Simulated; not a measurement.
# Ga2O3: interstitial O, part 2 of 3

Aim: put interstitial O into a supercell of Ga2O3 (R-3c host), relax it, and see where its spin, its levels and any extra charge sit.

DFT PBE, scalar-relativistic, plane waves, PAW.

### Step 3. Relaxing the defect cell

Atoms within 3.2 Å of the site are nudged at random by about 0.03 Å, and the nearest get small starting moments, so that symmetry and spin can break.

Input file input.yaml:

```yaml
crystal:
  lattice:
    - [-4.997398, -2.885249, 4.48355]
    - [4.997398, -2.885249, 4.48355]
    - [0.0, 5.770499, 4.48355]
  atoms:
    - { symbol: Ga, position: [0.855586, 0.355586, 0.355586] }
    - { symbol: Ga, position: [0.355586, 0.855586, 0.355586] }
    - { symbol: Ga, position: [0.3587467032, 0.3610021421, 0.8530382243], spin: 0.5 }
    - { symbol: Ga, position: [0.855586, 0.855586, 0.855586] }
    - { symbol: Ga, position: [0.6410501431, 0.1442729887, 0.1388009304] }
    - { symbol: Ga, position: [0.1456250521, 0.6399368747, 0.149686428] }
    - { symbol: Ga, position: [0.144414, 0.144414, 0.644414] }
    - { symbol: Ga, position: [0.646277908, 0.6443568959, 0.6443834381] }
    - { symbol: Ga, position: [0.144414, 0.144414, 0.144414] }
    - { symbol: Ga, position: [0.6438060688, 0.6460622497, 0.1428345816], spin: 0.5 }
    - { symbol: Ga, position: [0.644414, 0.144414, 0.644414] }
    - { symbol: Ga, position: [0.144414, 0.644414, 0.644414] }
    - { symbol: Ga, position: [0.3545526588, 0.3551045996, 0.351255307] }
    - { symbol: Ga, position: [0.855586, 0.855586, 0.355586] }
    - { symbol: Ga, position: [0.8492861523, 0.3566060982, 0.8548478169] }
    - { symbol: Ga, position: [0.3611481901, 0.8540573267, 0.8525789654] }
    - { symbol: O, position: [0.7597876533, 0.3998744852, 0.1026575112], spin: 0.5 }
    - { symbol: O, position: [0.25, 0.901584, 0.098416] }
    - { symbol: O, position: [0.25, 0.401584, 0.598416] }
    - { symbol: O, position: [0.75, 0.901584, 0.598416] }
    - { symbol: O, position: [0.901584, 0.098416, 0.25] }
    - { symbol: O, position: [0.3962875999, 0.5992197573, 0.2537097703], spin: 0.5 }
    - { symbol: O, position: [0.401584, 0.098416, 0.75] }
    - { symbol: O, position: [0.901584, 0.598416, 0.75] }
    - { symbol: O, position: [0.598416, 0.25, 0.401584] }
    - { symbol: O, position: [0.098416, 0.75, 0.401584] }
    - { symbol: O, position: [0.098416, 0.25, 0.901584] }
    - { symbol: O, position: [0.5965724602, 0.7501405361, 0.9001964347], spin: 0.5 }
    - { symbol: O, position: [0.25, 0.098416, 0.401584] }
    - { symbol: O, position: [0.75, 0.598416, 0.401584] }
    - { symbol: O, position: [0.75, 0.098416, 0.901584] }
    - { symbol: O, position: [0.2553855989, 0.5961070105, 0.9016876162], spin: 0.5 }
    - { symbol: O, position: [0.4003930053, 0.2539461466, 0.1016867538], spin: 0.5 }
    - { symbol: O, position: [0.901584, 0.75, 0.098416] }
    - { symbol: O, position: [0.901584, 0.25, 0.598416] }
    - { symbol: O, position: [0.401584, 0.75, 0.598416] }
    - { symbol: O, position: [0.098416, 0.401584, 0.25] }
    - { symbol: O, position: [0.598416, 0.901584, 0.25] }
    - { symbol: O, position: [0.6084210158, 0.3968811114, 0.7478245719], spin: 0.5 }
    - { symbol: O, position: [0.098416, 0.901584, 0.75] }
    - { symbol: O, position: [0.502555625, 0.4944603092, -0.001321926], spin: 0.5 }
magnetization:
  spin_polarized: true
basis:
  ecutwfc: 420
  fft_grid_basis: typed
kpoints:
  mp_grid: { grid: [3, 3, 3] }
hamiltonian:
  xc: pbe
  pseudopotentials: { kind: paw }
scf:
  occupations: { method: gaussian, width: 0.05 }
output:
  forces: true
  stress: false
  eigenvalues: false
  bader: false
  write_density: false
  volumetric_format: npy
  populations: true
relax:
  adjacent_minimum: "off"
  max_steps: 30
  f_tol: 0.05
```

The run is started by

```
$ dft run input.yaml --threads 4 --pin off --max-ram 10240MiB --backend cpu --events-out ev --progress --plain --runs-dir out
```

Log:

```text
settings of this run that can trade accuracy for cost: output.eigenvalues: false. Do not mix this run's numbers with those of runs without the same settings; the input reference describes each key
Warning: RAYON_NUM_THREADS=4 ignored (pool sized by the plan → 4); use --threads N
Engine: dft, aarch64-unknown-linux-gnu
Pseudopotentials: kind: paw
Pseudopotential: Ga, paw, valence charge 13, recommended cutoff 420 eV (normal), Ga.paw
Pseudopotential: O, paw, valence charge 6, recommended cutoff 420 eV (normal), O.paw
Functional definition: PBE
  parameter kappa = 0.804
  parameter beta = 0.06672455060314922
  exchange = pbe_x(kappa = kappa, mu = beta*pi^2/3)
  correlation = pbe_c(beta = beta)
Crystal: 41 atoms, lattice volume = 387.883 Å³
Basis set: ecut = 420 eV, 7599 PW (Γ), exchange–correlation on 100×100×100 points (8 copies of the dense FFT grid, shifted against one another)
Bands: 223, of which v1, the nominal top of the filled ones, is band 179 counted from 1 (178 counted from 0)
Symmetry: 1 space group operations
Space group: P1 (ITA 1), of the structure as read, at distance tolerance 7.3e-5 Å
Magnetic group: BNS 1.1 (UNI 1), of the structure as read, at distance tolerance 7.3e-5 Å
k-points: 14 of 27 (time reversal used)
Non-local potential: Ga, projectors of the file, l = 0: 2, l = 1: 2, l = 2: 3, l = 3: 1
Non-local potential: O, projectors of the file, l = 0: 2, l = 1: 2, l = 2: 1
PAW form: soft (Blöchl's): semilocal exchange-correlation on the pseudo side does not see the compensation charge
PAW one-centre angular grid: Ga, 590 points (default); XC on 64 Gauss nodes
PAW one-centre angular grid: O, 110 points (default); XC on 64 Gauss nodes
Initial density: superposition of atomic densities (chi_scale 0.1, normalization cell, long waves kept (reshape's long-wave potential 0.25 eV rms))
Starting moments: Σ|m| = 4.5 μB on 9 of 41 sites
Initial wavefunctions: pseudopotential atomic-orbital guess
Functional: x = pbe(κ = 0.804, μ = 0.2195149727645171), c = pbe(β = 0.06672455060314922)
SCF iter   1: F=—  HF=-74726.567481 eV  |F-HF|=—  |Δ(HF+E_count)|=         —  Δρ=7.40e-2 (↑5.61e-2 ↓7.40e-2)  dr2=2.93e1  dr2_m=2.78e0  M=1.927 μB ∫|m|=2.290 μB  β_m=0.30  ethr=3.10e-3  ⟨swp⟩=5.8  Hψ=22068  notcnv=0  defer=59
preconditioner: auto → Resta (q_TF=auto, 2.692 Å⁻¹)  ε∞=4.4  [insulator: Δε(μ)=0.440 eV  Ē_g=19.264 eV  σ=0.050 eV  W_gap=0.64  n_scr=134 (ndim 8)  ℏωp=35.7 eV  f_vac=0.000  D(μ)=3.61/eV (n_scr^D=18)  ε∞_Penn≈4.4]
spin=Collinear: Resta preconditioning applied to the charge; magnetization (m = ρ↑ − ρ↓) channel mixes plain (no charge-response kernel on spin).
SCF iter   2: F=—  HF=-74721.020873 eV  |F-HF|=—  |Δ(HF+E_count)|=    5.55e0  Δρ=4.69e-2 (↑3.86e-2 ↓4.69e-2)  dr2=1.08e1  dr2_m=1.40e0  M=2.000 μB ∫|m|=2.279 μB  β_m=0.30  ethr=3.10e-3  ⟨swp⟩=3.0  Hψ=12250  notcnv=0  defer=1065
SCF iter   3: F=—  HF=-74717.877759 eV  |F-HF|=—  |Δ(HF+E_count)|=    3.14e0  Δρ=1.95e-2 (↑1.85e-2 ↓1.95e-2)  dr2=1.33e0  dr2_m=6.45e-1  M=2.000 μB ∫|m|=2.215 μB  β_m=0.30  ethr=3.00e-3  ⟨swp⟩=3.0  Hψ=12156  notcnv=0  defer=1068
SCF iter   4: F=—  HF=-74717.440915 eV  |F-HF|=—  |Δ(HF+E_count)|=   4.37e-1  Δρ=1.10e-2 (↑1.10e-2 ↓1.10e-2)  dr2=1.84e-1  dr2_m=3.64e-1  M=2.000 μB ∫|m|=2.188 μB  β_m=0.30  ethr=3.72e-4  ⟨swp⟩=2.1  Hψ=10743  notcnv=0  defer=1068
SCF iter   5: F=—  HF=-74717.547245 eV  |F-HF|=—  |Δ(HF+E_count)|=   1.06e-1  Δρ=8.04e-3 (↑8.04e-3 ↓7.55e-3)  dr2=3.96e-2  dr2_m=1.97e-1  M=2.000 μB ∫|m|=2.168 μB  β_m=0.30  ethr=5.14e-5  ⟨swp⟩=2.0  Hψ=10016  notcnv=0  defer=1068
SCF iter   6: F=—  HF=-74717.602748 eV  |F-HF|=—  |Δ(HF+E_count)|=   5.55e-2  Δρ=5.82e-3 (↑5.82e-3 ↓5.57e-3)  dr2=1.62e-2  dr2_m=1.09e-1  M=2.000 μB ∫|m|=2.153 μB  β_m=0.30  ethr=1.11e-5  ⟨swp⟩=2.0  Hψ=10409  notcnv=0  defer=1068
SCF iter   7: F=—  HF=-74717.629692 eV  |F-HF|=—  |Δ(HF+E_count)|=   2.69e-2  Δρ=4.23e-3 (↑4.23e-3 ↓4.01e-3)  dr2=1.79e-3  dr2_m=5.96e-2  M=2.000 μB ∫|m|=2.142 μB  β_m=0.30  ethr=4.52e-6  ⟨swp⟩=2.0  Hψ=11175  notcnv=0  defer=1068
Mixer restart at iter 7: flushing history
spin-set hold released at iteration 7 (site moments contracting): the magnetisation degrees of freedom join the quasi-Newton model from the next iteration; the mixer history was flushed
SCF iter   8: F=—  HF=-74717.641135 eV  |F-HF|=—  |Δ(HF+E_count)|=   1.14e-2  Δρ=3.25e-3 (↑3.07e-3 ↓3.25e-3)  dr2=9.49e-4  dr2_m=3.52e-2  M=2.000 μB ∫|m|=2.134 μB  β_m=0.65  ethr=5.00e-7  ⟨swp⟩=2.0  Hψ=10216  notcnv=0  defer=1068
SCF iter   9: F=—  HF=-74717.658133 eV  |F-HF|=—  |Δ(HF+E_count)|=   1.70e-2  Δρ=7.68e-4 (↑7.68e-4 ↓4.58e-4)  dr2=3.52e-3  dr2_m=2.08e-4  M=2.000 μB ∫|m|=2.112 μB  β_m=0.58  ethr=2.65e-7  ⟨swp⟩=3.0  Hψ=13488  notcnv=0  defer=1068
SCF iter  10: F=—  HF=-74717.657421 eV  |F-HF|=—  |Δ(HF+E_count)|=   7.12e-4  Δρ=2.22e-4 (↑1.70e-4 ↓2.22e-4)  dr2=2.09e-4  dr2_m=1.04e-4  M=2.000 μB ∫|m|=2.110 μB  β_m=0.72  ethr=2.65e-7  ⟨swp⟩=3.0  Hψ=11336  notcnv=0  defer=1068
SCF iter  11: F=—  HF=-74717.657443 eV  |F-HF|=—  |Δ(HF+E_count)|=   2.21e-5  Δρ=1.04e-4 (↑1.04e-4 ↓5.59e-5)  dr2=7.19e-5  dr2_m=6.17e-6  M=2.000 μB ∫|m|=2.108 μB  β_m=0.65  ethr=5.84e-8  ⟨swp⟩=2.0  Hψ=10188  notcnv=0  defer=1068
SCF iter  12: F=-74717.657433 eV  HF=-74717.657432 eV  |F-HF|=1.22e-6  |Δ(HF+E_count)|=   1.08e-5  Δρ=1.96e-5 (↑1.94e-5 ↓1.96e-5)  dr2=2.29e-6  dr2_m=6.51e-7  M=2.000 μB ∫|m|=2.107 μB  ethr=1.75e-8  ⟨swp⟩=3.0  Hψ=16377  notcnv=0
SCF 1 converged in 12 iterations: F = -74717.657433 eV  dr2 = 2.29e-6
relax step   1: F+E_penalty+E_count = -74717.65743305 eV  Δ(F+E_penalty+E_count) = +0.000e0 eV  max|allowed force component| = 3.029e0 eV/Å  Δτ_max = 0.0000 Å  (12 SCF iters, dr2 threshold 6.25e-5 eV, accepted)
[... 13 lines left out ...]
relax step   2: F+E_penalty+E_count = -74718.60759766 eV  Δ(F+E_penalty+E_count) = -9.502e-1 eV  max|allowed force component| = 1.292e0 eV/Å  Δτ_max = 0.1146 Å  (6 SCF iters, dr2 threshold 1.00e-4 eV, accepted)
[... 10 lines left out ...]
relax step   3: F+E_penalty+E_count = -74718.87469002 eV  Δ(F+E_penalty+E_count) = -2.671e-1 eV  max|allowed force component| = 1.409e-1 eV/Å  Δτ_max = 0.0957 Å  (7 SCF iters, dr2 threshold 1.00e-4 eV, accepted)
[... 12 lines left out ...]
relax step   4: F+E_penalty+E_count = -74718.88376361 eV  Δ(F+E_penalty+E_count) = -9.074e-3 eV  max|allowed force component| = 4.074e-2 eV/Å  Δτ_max = 0.0194 Å  (9 SCF iters, accepted)
SCF converged after 9 iterations
Magnetization: 2.0000 μB (180.0000 up, 178.0000 down)
Absolute magnetization: 2.1373 μB (∫|ρ↑−ρ↓|, with the PAW one-centre terms)
Spin contamination: 0.0061 ħ² per cell (⟨S²⟩ above its minimum at these occupations)
Per-site moments (μB) at R_I (Å): [(0.001208150989335204, 0.787732777384789), (0.001159312641762864, 0.7873611976356142), (-0.003871395822475117, 0.8106997986568533), (0.0012066625322205318, 0.7875266574484967), (-0.00014609682462863436, 0.7943609385153315), (-0.00012417808403885033, 0.7939872507313973), (0.0005361096873693214, 0.7877733553366509), (-0.00013276653814421827, 0.7940798562796777), (0.0012434825430148895, 0.7875057060866747), (-0.0038283008503579197, 0.8132600670415674), (0.0011864954936455757, 0.7873497248307169), (0.0012167564882390963, 0.7874684180277929), (-0.0001372897136045164, 0.7942777809045547), (0.0005185048354287415, 0.7880957882467567), (-0.00014107148282459413, 0.7944700304465858), (-0.00015651043112240568, 0.794521175381117), (0.11220143164434203, 0.7944700304465858), (0.0059124674087641755, 0.7945440143461991), (0.002639951127939297, 0.7951775410871654), (0.004246333686254766, 0.7873497248307169), (0.004310536374836515, 0.7875057060866747), (0.10783869168657911, 0.7942777809045547), (0.0026928106763385376, 0.7953490020553771), (0.005820937526979635, 0.7946168815404882), (0.005681202633827899, 0.7946875157136082), (0.0041427868121295406, 0.7874684180277929), (0.002672765619957695, 0.7951480797905384), (0.11289853589873997, 0.794521175381117), (0.004422432328891609, 0.7873611976356142), (0.0027548904167744546, 0.7949628057275507), (0.005698015282229286, 0.7943609385153315), (0.11535133564754499, 0.7939872507313973), (0.11676386682733526, 0.794658296835664), (0.0027711983691306205, 0.7949556653075625), (0.004279995372057005, 0.787732777384789), (0.005417509771629833, 0.7946099415284122), (0.005717734455563433, 0.7947582994758866), (0.002790286735162748, 0.7949967447317657), (0.11206736574123087, 0.7940798562796777), (0.004446057237043302, 0.7875266574484967), (1.0861502815501463, 0.8106997986568533)]
Free energy (F): -74718.883764 eV
Harris-Foulkes:  -74718.883764 eV  (|F-HF|=8.85e-9)
Internal energy: -74718.883764 eV  (E = F + TS)
E sigma→0 (E₀):  -74718.883764 eV
Fermi energy:    10.673104 eV
--- Per-component energies (eV) ---
  E_band       = 122.908525
  E_kinetic    = 6278.967464
  E_local      = -33911.509181  (includes V_loc(G=0)·N_el)
  E_nonlocal   = 8149.096001
  E_hartree    = 15316.363190
  E_xc         = -2928.639068
  E_vxc        = -3263.515612  (∫ρ·V_xc dr)
  E_paw        = -35946.642609  (= ΣΔE_a)
  E_vpaw       = -7762.913814  (= ΣTr[D̂ρ^β])
  E_aug_tail   = 0.060098  (compensation charges beyond the density's cutoff)
  E_ewald      = -31676.579659
  E_smearing   = -0.000000  (= −TS)
  E_closure    = 0.000000  (closes the sum)
  Σ components = -74718.883764   (vs F -74718.883764, Δ=0.00e0)
--- Forces (eV/Å), atoms counted from 1 ---
  atom   1  Ga    -0.01425088     0.00718728     0.00111771
  atom   2  Ga     0.01026759    -0.00441718    -0.00528831
  atom   3  Ga     0.00520035     0.01774784     0.04074392
  atom   4  Ga     0.00077746    -0.00521616     0.00205276
  atom   5  Ga     0.01674610    -0.00526766     0.00615676
  atom   6  Ga    -0.00406916    -0.00159327    -0.00207472
  atom   7  Ga     0.00834042     0.00297167    -0.01995585
  atom   8  Ga    -0.00729291     0.00509039     0.00187018
  atom   9  Ga     0.00143640     0.00950362     0.00171421
  atom  10  Ga    -0.00218403    -0.00280149    -0.03273027
  atom  11  Ga    -0.01069424    -0.00840260     0.00157556
  atom  12  Ga     0.00937849     0.00454588    -0.00409066
  atom  13  Ga    -0.00000985    -0.01292205    -0.01085153
  atom  14  Ga    -0.00355552    -0.00600578     0.01730770
  atom  15  Ga    -0.00271100     0.00713873     0.00204808
  atom  16  Ga    -0.00184256     0.01602971     0.00418392
  atom  17  O     -0.00513352    -0.00536292    -0.01679315
  atom  18  O     -0.00374895     0.00714031    -0.01564873
  atom  19  O     -0.00632703     0.00194753     0.00001167
  atom  20  O      0.00058123    -0.01116953     0.00954079
  atom  21  O     -0.00958826     0.00750787     0.00042339
  atom  22  O     -0.01241839     0.00433440    -0.00029131
  atom  23  O     -0.00100116    -0.00955684    -0.00470244
  atom  24  O      0.00740828     0.00633591    -0.01376628
  atom  25  O      0.00794767    -0.00170303     0.00140227
  atom  26  O      0.00702074     0.00739216     0.00637909
  atom  27  O     -0.00010979    -0.00115803    -0.00173778
  atom  28  O      0.01245468    -0.00332731    -0.00613987
  atom  29  O      0.00515861     0.01607731    -0.00793013
  atom  30  O      0.00216209    -0.00597033     0.00321245
  atom  31  O      0.00595518    -0.00921524     0.00986770
  atom  32  O      0.00460097    -0.00510002     0.00391514
  atom  33  O     -0.01944113     0.00041048     0.01356843
  atom  34  O     -0.00007675    -0.00173822     0.00266513
  atom  35  O     -0.00303112    -0.00312875    -0.00447997
  atom  36  O      0.00269955    -0.00416082     0.00051809
  atom  37  O     -0.00581004    -0.00333828     0.00515901
  atom  38  O     -0.00406713    -0.00531940    -0.00005085
  atom  39  O     -0.00128523    -0.00760774     0.00397133
  atom  40  O      0.00517900    -0.00395832     0.00017116
  atom  41  O      0.00531740     0.00708915     0.00697017
  max |Σ_I F_I| component: 1.65e-5 eV/Å
--- Relaxed structure (4 steps of the walk, 4 accepted, 0 SCFs on fresh bases) ---
  F+E_penalty+E_count = -74718.88376361 eV   max|allowed force component| = 4.074e-2 eV/Å
  atoms:
    - { symbol: Ga, position: [0.860329651336725, 0.3556457885178427, 0.35679808560332144] }
    - { symbol: Ga, position: [0.35633836932155816, 0.8568470192727565, 0.35995056191647745] }
    - { symbol: Ga, position: [0.35414978772285666, 0.3534324747595906, 0.8529587744856177] }
    - { symbol: Ga, position: [0.8575068581468963, 0.859527721442614, 0.8558215301892791] }
    - { symbol: Ga, position: [0.6484511851937567, 0.1412297029778104, 0.14476767388026104] }
    - { symbol: Ga, position: [0.14208947859599358, 0.6449122080295664, 0.148047439227414] }
    - { symbol: Ga, position: [0.14485401721281257, 0.14399368808092558, 0.6441312711203214] }
    - { symbol: Ga, position: [0.6454920514467396, 0.6477908228486956, 0.6414035687906015] }
    - { symbol: Ga, position: [0.1434965258563559, 0.14009984664828365, 0.14398501998738017] }
    - { symbol: Ga, position: [0.6464590649202215, 0.645887907972953, 0.14626331497581746] }
    - { symbol: Ga, position: [0.6447328180218073, 0.14268432533747605, 0.6398983839654575] }
    - { symbol: Ga, position: [0.1406652316131397, 0.6442254784992845, 0.6428327770655802] }
    - { symbol: Ga, position: [0.3556172865313707, 0.3519848375130369, 0.3583954883588547] }
    - { symbol: Ga, position: [0.8560054362532451, 0.8554985021788691, 0.35546880205534864] }
    - { symbol: Ga, position: [0.8588660304084068, 0.3548764133041912, 0.8517027368153374] }
    - { symbol: Ga, position: [0.3525735273916291, 0.8581827436201603, 0.8549656306640425] }
    - { symbol: O, position: [0.7729330057488066, 0.3965982412054802, 0.10115918899598281] }
    - { symbol: O, position: [0.2495302407357325, 0.8966434938129942, 0.09978560313502344] }
    - { symbol: O, position: [0.24833820780561894, 0.4017063274194422, 0.6002534608685837] }
    - { symbol: O, position: [0.7514687321572664, 0.903109249006621, 0.5954200363146624] }
    - { symbol: O, position: [0.903989994889565, 0.09542810385651368, 0.25093996634305643] }
    - { symbol: O, position: [0.3969460199784921, 0.6014451436665015, 0.2724218523996508] }
    - { symbol: O, position: [0.4022426315201562, 0.10015959312273981, 0.7478477597088753] }
    - { symbol: O, position: [0.8972114631398196, 0.5997510751065241, 0.7486747917016683] }
    - { symbol: O, position: [0.6004365743079371, 0.24845402013495263, 0.39624926806711513] }
    - { symbol: O, position: [0.09595098694579479, 0.7511639249503914, 0.40334339425759075] }
    - { symbol: O, position: [0.10083453886170463, 0.247711990544901, 0.9014717521682063] }
    - { symbol: O, position: [0.6019522368952948, 0.7718713087381829, 0.8966526145801923] }
    - { symbol: O, position: [0.24963477622477698, 0.09645275695268746, 0.4043653158533991] }
    - { symbol: O, position: [0.7524916391795771, 0.5979971276289909, 0.39950293526828806] }
    - { symbol: O, position: [0.7515574701005117, 0.10309909966521363, 0.8999712997996339] }
    - { symbol: O, position: [0.22797983455320397, 0.6033144470792813, 0.8987242609848625] }
    - { symbol: O, position: [0.399016151270572, 0.22765503142190185, 0.10326457993995838] }
    - { symbol: O, position: [0.9000773378483546, 0.7519317422492231, 0.098289908216523] }
    - { symbol: O, position: [0.9050775017506916, 0.24849428332708445, 0.5962969470342689] }
    - { symbol: O, position: [0.40057320430648347, 0.7509910182351877, 0.603605345607157] }
    - { symbol: O, position: [0.1039320587235453, 0.399983777364747, 0.25117378589478473] }
    - { symbol: O, position: [0.5987239217666557, 0.8994165372041814, 0.2520927922823663] }
    - { symbol: O, position: [0.6041515007773781, 0.3982831380545752, 0.7269351212687638] }
    - { symbol: O, position: [0.09695843292593403, 0.9042355150966523, 0.7487218023548189] }
    - { symbol: O, position: [0.5002600524126144, 0.4993121050509748, -0.0006884183465427629] }
--- Löwdin populations: 41 sites ---
  site symbol       q [e]    m [muB]
     0     Ga     11.9766     0.0009
     1     Ga     11.9766     0.0008
     2     Ga     11.9788    -0.0215
     3     Ga     11.9765     0.0009
     4     Ga     11.9792    -0.0042
     5     Ga     11.9792    -0.0041
     6     Ga     11.9796     0.0005
     7     Ga     11.9792    -0.0041
     8     Ga     11.9765     0.0009
     9     Ga     11.9792    -0.0212
    10     Ga     11.9767     0.0008
    11     Ga     11.9765     0.0009
    12     Ga     11.9792    -0.0041
    13     Ga     11.9797     0.0004
    14     Ga     11.9792    -0.0041
    15     Ga     11.9792    -0.0042
    16      O      6.6053     0.1249
    17      O      6.6351     0.0063
    18      O      6.6359     0.0029
    19      O      6.6365     0.0048
    20      O      6.6366     0.0048
    21      O      6.6066     0.1200
    22      O      6.6359     0.0029
    23      O      6.6350     0.0062
    24      O      6.6349     0.0061
    25      O      6.6366     0.0047
    26      O      6.6360     0.0029
    27      O      6.6050     0.1257
    28      O      6.6365     0.0049
    29      O      6.6361     0.0030
    30      O      6.6350     0.0061
    31      O      6.6045     0.1286
    32      O      6.6039     0.1301
    33      O      6.6361     0.0030
    34      O      6.6366     0.0048
    35      O      6.6350     0.0058
    36      O      6.6351     0.0061
    37      O      6.6360     0.0031
    38      O      6.6055     0.1248
    39      O      6.6365     0.0050
    40      O      6.2156     1.2308
  spilling = 0.002950 (of n_electrons = 358.000000)
settings of this run that can trade accuracy for cost: output.eigenvalues: false. Do not mix this run's numbers with those of runs without the same settings; the input reference describes each key
```

It took 6.8 min on 4 threads of Arm Neoverse V2, shared host; peak memory 2.9 GiB.

```tsv
step	energy from step 1 (eV)	largest force component (eV/Å)
1	0.000	3.029
2	-0.950	1.292
3	-1.217	0.141
4	-1.226	0.041
```

[end of part 2 of 3]
